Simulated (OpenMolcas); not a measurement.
# Pd⁵⁺ among point charges: CASSCF and CASPT2 levels and susceptibility, part 2 of 2

Aim: the splitting of the states of Pd⁵⁺ in the field of 6 point charges, its lowest levels with spin-orbit coupling and its magnetic susceptibility.

OpenMolcas 26.06; ANO-RCC-VDZP, DKH2, active space 5 electrons in 5 orbitals (4d), orbitals: per spin and parity. Surroundings: 6 point charges of -1.7 e arranged as a tetragonal octahedron (D4h), 2.28 Å from the ion, with the axial distance 2.713 Å. The steps go on from the part before.

### Step 7. CASPT2: IPEA 0.25, imaginary shift 0.1 (closed shells correlated: 4s 4p)

The input, a.inp:

```
>>> COPY JOB001 $Project.JobIph
&CASPT2
Multistate=1 1
Frozen=8 6
IPEA=0.25
Imaginary=0.1
MaxIter=60
WThr=0.0 0.3 0.05
PrWF=0.5
NoMix
>>> COPY JOB002 $Project.JobIph
&CASPT2
Multistate=24 1 2 3 4 5 6 7 8 9 10 11 12 13 14 15 16 17 18 19 20 21 22
23 24
NoMult
Frozen=8 6
IPEA=0.25
Imaginary=0.1
MaxIter=60
WThr=0.0 0.3 0.05
PrWF=0.5
NoMix
>>> COPY JOB003 $Project.JobIph
&CASPT2
Multistate=75 1 2 3 4 5 6 7 8 9 10 11 12 13 14 15 16 17 18 19 20 21 22
23 24 25 26 27 28 29 30 31 32 33 34 35 36 37 38 39 40 41 42 43 44 45 46
47 48 49 50 51 52 53 54 55 56 57 58 59 60 61 62 63 64 65 66 67 68 69 70
71 72 73 74 75
NoMult
Frozen=8 6
IPEA=0.25
Imaginary=0.1
MaxIter=60
WThr=0.0 0.3 0.05
PrWF=0.5
NoMix
```

What it wrote:

```text
Orbital specifications:
      -----------------------

      Symmetry species                           1   2
                                                ag  au
      Frozen orbitals                            8   6
      Inactive orbitals                          1   3
      Active orbitals                            5   0
      Secondary orbitals                         7  13
      Deleted orbitals                           0   0
      Number of basis functions                 21  22
Type of calculation                        SS-CASPT2
      Fock operator                              state-specific
      IPEA shift                                 0.25
      Real shift                                 0.00
      Imaginary shift                            0.10
      The input orbitals will be transformed to quasi-canonical
Reference energy:       -5047.1301174988
      E2 (Non-variational):      -0.2159257840
      Shift correction:          -0.0000747714
      E2 (Variational):          -0.2160005554
      Total energy:           -5047.3461180542
      Residual norm:              0.0000000236
      Reference weight:           0.96239
      Contributions to the CASPT2 correlation energy
      Active & Virtual Only:         -0.0459740305
      One Inactive Excited:          -0.1109653465
      Two Inactive Excited:          -0.0589864069
::    CASPT2 Root  1     Total energy:  -5047.34611805
Orbital specifications:
      -----------------------

      Symmetry species                           1   2
                                                ag  au
      Frozen orbitals                            8   6
      Inactive orbitals                          1   3
      Active orbitals                            5   0
      Secondary orbitals                         7  13
      Deleted orbitals                           0   0
      Number of basis functions                 21  22
Type of calculation                        SS-CASPT2
      Fock operator                              state-specific
      IPEA shift                                 0.25
      Real shift                                 0.00
      Imaginary shift                            0.10
      The input orbitals will be transformed to quasi-canonical
Reference energy:       -5046.9827166704
      E2 (Non-variational):      -0.2241378160
      Shift correction:          -0.0000792294
      E2 (Variational):          -0.2242170455
      Total energy:           -5047.2069337159
      Residual norm:              0.0000005976
      Reference weight:           0.96078
      Contributions to the CASPT2 correlation energy
      Active & Virtual Only:         -0.0463997028
      One Inactive Excited:          -0.1189830924
      Two Inactive Excited:          -0.0587550209
Reference energy:       -5046.9827166704
      E2 (Non-variational):      -0.2241378177
      Shift correction:          -0.0000792294
      E2 (Variational):          -0.2242170471
      Total energy:           -5047.2069337175
      Residual norm:              0.0000005976
      Reference weight:           0.96078
      Contributions to the CASPT2 correlation energy
      Active & Virtual Only:         -0.0463997052
      One Inactive Excited:          -0.1189830924
      Two Inactive Excited:          -0.0587550202
::    CASPT2 Root  1     Total energy:  -5047.20693372
::    CASPT2 Root  2     Total energy:  -5047.20693372
::    CASPT2 Root  3     Total energy:  -5047.20583278
::    CASPT2 Root  4     Total energy:  -5047.20553463
::    CASPT2 Root  5     Total energy:  -5047.20506022
::    CASPT2 Root  6     Total energy:  -5047.20506023
::    CASPT2 Root  7     Total energy:  -5047.20455431
::    CASPT2 Root  8     Total energy:  -5047.20402662
::    CASPT2 Root  9     Total energy:  -5047.20370745
::    CASPT2 Root 10     Total energy:  -5047.18841929
::    CASPT2 Root 11     Total energy:  -5047.18841928
::    CASPT2 Root 12     Total energy:  -5047.18117424
::    CASPT2 Root 13     Total energy:  -5047.17947266
::    CASPT2 Root 14     Total energy:  -5047.17799431
::    CASPT2 Root 15     Total energy:  -5047.17563010
::    CASPT2 Root 16     Total energy:  -5047.17318707
::    CASPT2 Root 17     Total energy:  -5047.17318708
::    CASPT2 Root 18     Total energy:  -5047.11524247
::    CASPT2 Root 19     Total energy:  -5047.11411851
::    CASPT2 Root 20     Total energy:  -5047.11411851
::    CASPT2 Root 21     Total energy:  -5047.11479778
::    CASPT2 Root 22     Total energy:  -5047.11004098
::    CASPT2 Root 23     Total energy:  -5047.11004098
::    CASPT2 Root 24     Total energy:  -5047.10985441
Orbital specifications:
      -----------------------

      Symmetry species                           1   2
                                                ag  au
      Frozen orbitals                            8   6
      Inactive orbitals                          1   3
      Active orbitals                            5   0
      Secondary orbitals                         7  13
      Deleted orbitals                           0   0
      Number of basis functions                 21  22
Type of calculation                        SS-CASPT2
      Fock operator                              state-specific
      IPEA shift                                 0.25
      Real shift                                 0.00
      Imaginary shift                            0.10
      The input orbitals will be transformed to quasi-canonical
Reference energy:       -5046.9178383700
      E2 (Non-variational):      -0.2233062084
      Shift correction:          -0.0000782777
      E2 (Variational):          -0.2233844861
      Total energy:           -5047.1412228561
      Residual norm:              0.0000003354
      Reference weight:           0.96105
      Contributions to the CASPT2 correlation energy
      Active & Virtual Only:         -0.0418028106
      One Inactive Excited:          -0.1284545859
      Two Inactive Excited:          -0.0530488119
Reference energy:       -5046.9170969076
      E2 (Non-variational):      -0.2239118987
      Shift correction:          -0.0000788187
      E2 (Variational):          -0.2239907173
      Total energy:           -5047.1410876249
      Residual norm:              0.0000003219
      Reference weight:           0.96083
      Contributions to the CASPT2 correlation energy
      Active & Virtual Only:         -0.0417988299
      One Inactive Excited:          -0.1292269820
      Two Inactive Excited:          -0.0528860868
::    CASPT2 Root  1     Total energy:  -5047.14122286
::    CASPT2 Root  2     Total energy:  -5047.14108762
::    CASPT2 Root  3     Total energy:  -5047.14108762
::    CASPT2 Root  4     Total energy:  -5047.13967372
::    CASPT2 Root  5     Total energy:  -5047.13947780
::    CASPT2 Root  6     Total energy:  -5047.13917543
::    CASPT2 Root  7     Total energy:  -5047.13917543
::    CASPT2 Root  8     Total energy:  -5047.13891040
::    CASPT2 Root  9     Total energy:  -5047.14022686
::    CASPT2 Root 10     Total energy:  -5047.13823927
::    CASPT2 Root 11     Total energy:  -5047.13823927
::    CASPT2 Root 12     Total energy:  -5047.13833487
::    CASPT2 Root 13     Total energy:  -5047.13805157
::    CASPT2 Root 14     Total energy:  -5047.12806795
::    CASPT2 Root 15     Total energy:  -5047.12461301
::    CASPT2 Root 16     Total energy:  -5047.12461301
::    CASPT2 Root 17     Total energy:  -5047.12323197
::    CASPT2 Root 18     Total energy:  -5047.12174101
::    CASPT2 Root 19     Total energy:  -5047.11493677
::    CASPT2 Root 20     Total energy:  -5047.11642399
::    CASPT2 Root 21     Total energy:  -5047.11642399
::    CASPT2 Root 22     Total energy:  -5047.11493672
::    CASPT2 Root 23     Total energy:  -5047.11493672
::    CASPT2 Root 24     Total energy:  -5047.11244316
::    CASPT2 Root 25     Total energy:  -5047.10385428
::    CASPT2 Root 26     Total energy:  -5047.10724016
::    CASPT2 Root 27     Total energy:  -5047.10248338
::    CASPT2 Root 28     Total energy:  -5047.10248338
::    CASPT2 Root 29     Total energy:  -5047.10049754
::    CASPT2 Root 30     Total energy:  -5047.10016399
```

This run: 4 s of run time, 1 thread of AMD EPYC 9R45 (Zen 5), shared host.

SS-CASPT2: lowest energy less the reference's lowest, -0.2160 hartree; reference weights 0.954 to 0.962.

States without spin-orbit coupling:

| state | degeneracy | E (cm-1) | free-ion L (%) |
| --- | --- | --- | --- |
| 6A1 | 1 | 0 | S (100) |
| 4E | 2 | 30547 | G (94) |
| 4A2 | 1 | 30789 | G (91) |
| 4B1 | 1 | 30854 | G (99) |
| 4E | 2 | 30959 | G (98) |
| 4B2 | 1 | 31070 | G (100) |
| 4A1 | 1 | 31185 | G (100) |
| 4A1 | 1 | 31256 | G (100) |
| 4E | 2 | 34611 | P (63) |
| 4A2 | 1 | 36201 | P (91) |
| 4B1 | 1 | 36574 | D (96) |
| 4B2 | 1 | 36899 | D (99) |
| 4A1 | 1 | 37418 | D (100) |
| 4E | 2 | 37954 | D (66) |
| 2B2 | 1 | 44969 | I (93) |
| 2E | 2 | 44999 | I (94) |
| 2B2 | 1 | 45188 | I (97) |
| 2A2 | 1 | 45309 | I (96) |
| 2B1 | 1 | 45352 | I (96) |
| 2E | 2 | 45419 | I (98) |
| 2A1 | 1 | 45477 | I (99) |
| 2B1 | 1 | 45603 | I (99) |
| 2E | 2 | 45624 | I (98) |
| 2A1 | 1 | 45665 | I (100) |

With spin-orbit coupling:

| E (cm-1) | Degeneracy | Label | 2S+1 | g |
| --- | --- | --- | --- | --- |
| 0 | 2 | E1/2 | 6 | 2.00 5.99 5.99 |
| 2 | 2 | E3/2 | 6 | 0.22 0.22 5.98 |
| 6 | 2 | E3/2 | 6 | 0.22 0.22 9.97 |
| 29570 | 2 | E3/2 | 4 | 0.91 2.08 2.08 |
| 29760 | 2 | E1/2 | 4 | 2.40 2.95 2.95 |
| 30320 | 2 | E1/2 | 4 | 1.94 3.21 3.21 |
| 30330 | 2 | E3/2 | 4 | 0.29 2.40 2.40 |
| 30370 | 2 | E3/2 | 4 | 1.52 1.52 2.38 |
| 30430 | 2 | E1/2 | 4 | 0.14 2.21 2.21 |
| 30550 | 2 | E3/2 | 4 | 0.18 0.18 1.47 |
| 30900 | 2 | E3/2 | 4 | 1.54 1.54 2.25 |
| 30910 | 2 | E1/2 | 4 | 2.11 3.39 3.39 |
| 31010 | 2 | E1/2 | 4 | 1.19 1.19 1.89 |
| 31070 | 2 | E3/2 | 4 | 0.31 2.67 2.67 |
| 31090 | 2 | E3/2 | 4 | 0.03 0.12 0.12 |
| 31090 | 2 | E1/2 | 4 | 0.36 0.36 0.78 |
| 31180 | 2 | E3/2 | 4 | 0.34 0.34 3.05 |
| 31200 | 2 | E1/2 | 4 | 1.87 1.87 2.43 |
| 31320 | 2 | E3/2 | 4 | 0.04 0.04 5.52 |
| 31340 | 2 | E1/2 | 4 | 0.95 0.95 9.04 |
| 31540 | 2 | E1/2 | 4 | 2.97 2.97 6.84 |
| 32360 | 2 | E1/2 | 4 | 1.76 4.37 4.37 |
| 32850 | 2 | E1/2 | 4 | 1.97 3.53 3.53 |
| 32930 | 2 | E3/2 | 4 | 0.72 0.72 3.71 |

Powder χT (cm³ K/mol): 4.02 at 2 K, 4.27 at 5 K, 4.33 at 10 K, 4.35 at 20 K, 4.36 at 50 K, 4.36 at 100 K, 4.36 at 150 K, 4.36 at 200 K, 4.36 at 250 K, 4.36 at 300 K.

### Step 8. The methods side by side

A. CASSCF
B. SS-CASPT2, IPEA 0.25, imaginary shift 0.1 (closed shells correlated: 4s 4p)

| method | ground state | first gap with spin-orbit (cm-1) | χT at 300 K |
| --- | --- | --- | --- |
| A | 6A1 | 2.2 | 4.36 |
| B | 6A1 | 1.8 | 4.36 |

### Step 9. Outcome

The summary covers parts 1 to 2.

| quantity | value |
| --- | --- |
| method | SS-CASPT2, IPEA 0.25, imaginary shift 0.1 (closed shells correlated: 4s 4p) |
| spin-free ground state | 6A1, 1-fold in its orbital part |
| lowest level | 2-fold E1/2, g = 2.00, 5.99, 5.99 |
| next level | 1.8 cm⁻¹ |
| χT at 300 K | 4.36 cm³ K/mol |
| effective moment at 300 K | 5.90 μB |

Cost by method:

| method | time of its own steps | time with the reference |
| --- | --- | --- |
| A. CASSCF | 14 s | 14 s |
| B. SS-CASPT2, IPEA 0.25, imaginary shift 0.1, +4s 4p | 4 s | 18 s |

Times are of one thread on a shared host.

The spin-free ground state (6A1) comes to 100 % from free-ion S terms and keeps the highest spin of the shell. χT at 300 K is 4.36, against 4.39 cm³ K/mol for the spin alone, as a half-filled shell (L = 0) has no orbital moment. An active space of the d shell alone favours high spin; real ions in strong fields can be low spin. The field of point charges can differ much from that of real complexes. With metal d orbitals alone active, the gaps between spin states are rough; where two lie within a few thousand cm-1, their order is open. Point charges carry no covalency, so the field is a model and not that of real ligands.
